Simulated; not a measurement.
**Nudged elastic band run: Nb4Ge4Sb4HN**

Input:

```yaml
crystal:
  lattice:
    - [5.282528, 0.0, 0.0]
    - [-2.641264, 8.670116, 0.0]
    - [0.0, 0.0, 17.745706]
  atoms:
    - { symbol: Nb, position: [0.87815381, 0.25629881, 0.09484579] }
    - { symbol: Nb, position: [0.15876717, 0.81598889, 0.15716356] }
    - { symbol: Ge, position: [0.0, 0.0, 0.0563517] }
    - { symbol: Ge, position: [0.5, 0.0, 0.0563517] }
    - { symbol: Sb, position: [0.61139946, 0.72297135, 0.12076867] }
    - { symbol: Sb, position: [0.4484812, 0.3969625, 0.0724531] }
    - { symbol: Nb, position: [0.41247203, 0.33816173, 0.22011341] }
    - { symbol: Nb, position: [0.67519725, 0.85235012, 0.28306251] }
    - { symbol: Ge, position: [0.53301147, 0.07656362, 0.2044702] }
    - { symbol: Ge, position: [0.03474222, 0.0762861, 0.20371562] }
    - { symbol: Sb, position: [0.10978735, 0.722404, 0.31273359] }
    - { symbol: Sb, position: [0.9519739, 0.41582223, 0.24925942] }
    - { symbol: "N", position: [0.73033498, 0.96121477, 0.36770746] }
    - { symbol: H, position: [0.76874831, 1.03593897, 0.41222169] }
basis:
  ecutwfc: 420.0
kpoints:
  mp_grid: { grid: [3, 2, 1] }
hamiltonian:
  xc: pbe
scf:
  occupations: { method: gaussian, width: 0.1 }
  lower_state_search: "off"
neb:
  images: 5
  f_tol: 0.05
  initial_path: idpp
  max_iterations: 76
  optimiser: fire
  spring: 2.0
  constraints: [{ sites: [2, 3, 5] }]
  final_atoms:
    - { symbol: Nb, position: [0.90290836, 0.25689175, 0.1205712] }
    - { symbol: Nb, position: [0.14364866, 0.79521528, 0.15051858] }
    - { symbol: Ge, position: [1.0e-08, 0.0, 0.05635166] }
    - { symbol: Ge, position: [0.5, 0.0, 0.05635166] }
    - { symbol: Sb, position: [0.59965485, 0.7110702, 0.12019492] }
    - { symbol: Sb, position: [0.44848126, 0.39696251, 0.07245306] }
    - { symbol: Nb, position: [0.33359408, 0.32156028, 0.22026713] }
    - { symbol: Nb, position: [0.55318006, 0.82038342, 0.2771485] }
    - { symbol: Ge, position: [0.49447838, 0.06472654, 0.20357395] }
    - { symbol: Ge, position: [0.00459433, 0.03866306, 0.20678357] }
    - { symbol: Sb, position: [-0.01646243, 0.69190976, 0.29992274] }
    - { symbol: Sb, position: [0.86907304, 0.36485516, 0.2808447] }
    - { symbol: "N", position: [0.34034273, 0.77266169, 0.35908142] }
    - { symbol: H, position: [-0.14075405, 0.98360914, 0.30306966] }
  order_check: true
```

Launched with:

```bash
$ dft run input.yaml --threads 4 --pin off --max-ram 10240MiB --backend cpu --events-out ev --progress --plain --runs-dir out
```

Output, in part (warnings, iteration lines):

```
NEB end point (image 0): max|allowed force component| = 1.410e-2 eV/Å (the criterion of neb.relax_end_points is 1.000e-2)
NEB end point (image 6): max|allowed force component| = 2.916e-2 eV/Å (the criterion of neb.relax_end_points is 1.000e-2)
NEB iter   1: max|band force component| = 3.666e0 eV/Å  barrier→ = 4.6464 eV  barrier← = 3.3005 eV  Δτ_max = 0.0786 Å  (72 SCF iters)
NEB iter   2: max|band force component| = 3.710e0 eV/Å  barrier→ = 4.5780 eV  barrier← = 3.2321 eV  Δτ_max = 0.1366 Å  (41 SCF iters)
NEB iter   3: max|band force component| = 2.788e0 eV/Å  barrier→ = 4.5060 eV  barrier← = 3.1600 eV  Δτ_max = 0.1568 Å  (44 SCF iters)
NEB iter   4: max|band force component| = 1.064e1 eV/Å  barrier→ = 4.4051 eV  barrier← = 3.0592 eV  Δτ_max = 0.0547 Å  (44 SCF iters)
NEB iter   5: max|band force component| = 5.032e0 eV/Å  barrier→ = 4.3941 eV  barrier← = 3.0482 eV  Δτ_max = 0.0776 Å  (34 SCF iters)
NEB iter   6: max|band force component| = 3.435e0 eV/Å  barrier→ = 4.3751 eV  barrier← = 3.0291 eV  Δτ_max = 0.0136 Å  (38 SCF iters)
NEB iter   7: max|band force component| = 3.443e0 eV/Å  barrier→ = 4.3678 eV  barrier← = 3.0218 eV  Δτ_max = 0.0272 Å  (31 SCF iters)
NEB iter   8: max|band force component| = 3.419e0 eV/Å  barrier→ = 4.3535 eV  barrier← = 3.0076 eV  Δτ_max = 0.0406 Å  (33 SCF iters)
[... lines left out ...]
NEB iter  76: max|band force component| = 3.166e-1 eV/Å  barrier→ = 2.9464 eV  barrier← = 1.6004 eV  CI = image 3  Δτ_max = 0.0079 Å  (24 SCF iters)
Error: NEB band did not converge after 76 iterations: max|band force component| = 3.17e-1 eV/Å (threshold 5.0e-2); raise `neb.max_iterations` in a new run, which can start from the last band evaluated (`neb.initial_path`, with `crystal.atoms` and `neb.final_atoms` set to its first and last images), …
```

It did not converge within its limit. The band didn't meet its force threshold, so its energies are provisional: the largest band force was still 0.32 eV/Å, and over the last iterations the top moved between 2.95 and 2.96 eV. Limits of this set-up: coarse k mesh, thin slab, slab without dipole correction.

Final band (atoms are numbered from 1 in the order of the input):

| image | path coordinate (Å) | energy (eV) | N13–H14 (Å) | Nb8–H14 (Å) | Sb11–N13 (Å) |
| --- | --- | --- | --- | --- | --- |
| 0 | 0.00 | 0.00 | 1.02 | 2.79 | 3.49 |
| 1 | 1.19 | 0.09 | 1.02 | 2.78 | 3.19 |
| 2 | 2.47 | 0.43 | 1.03 | 2.74 | 2.80 |
| 3 | 3.64 | 2.95 | 1.64 | 2.88 | 2.35 |
| 4 | 5.02 | 1.77 | 3.14 | 3.19 | 2.17 |
| 5 | 6.46 | 1.73 | 2.74 | 1.96 | 2.08 |
| 6 | 7.81 | 1.35 | 3.02 | 1.90 | 2.09 |

The run took 37 min on 4 threads of Intel(R) Xeon(R) 6975P-C (Granite Rapids), on a shared host, peak memory 3.9 GiB.
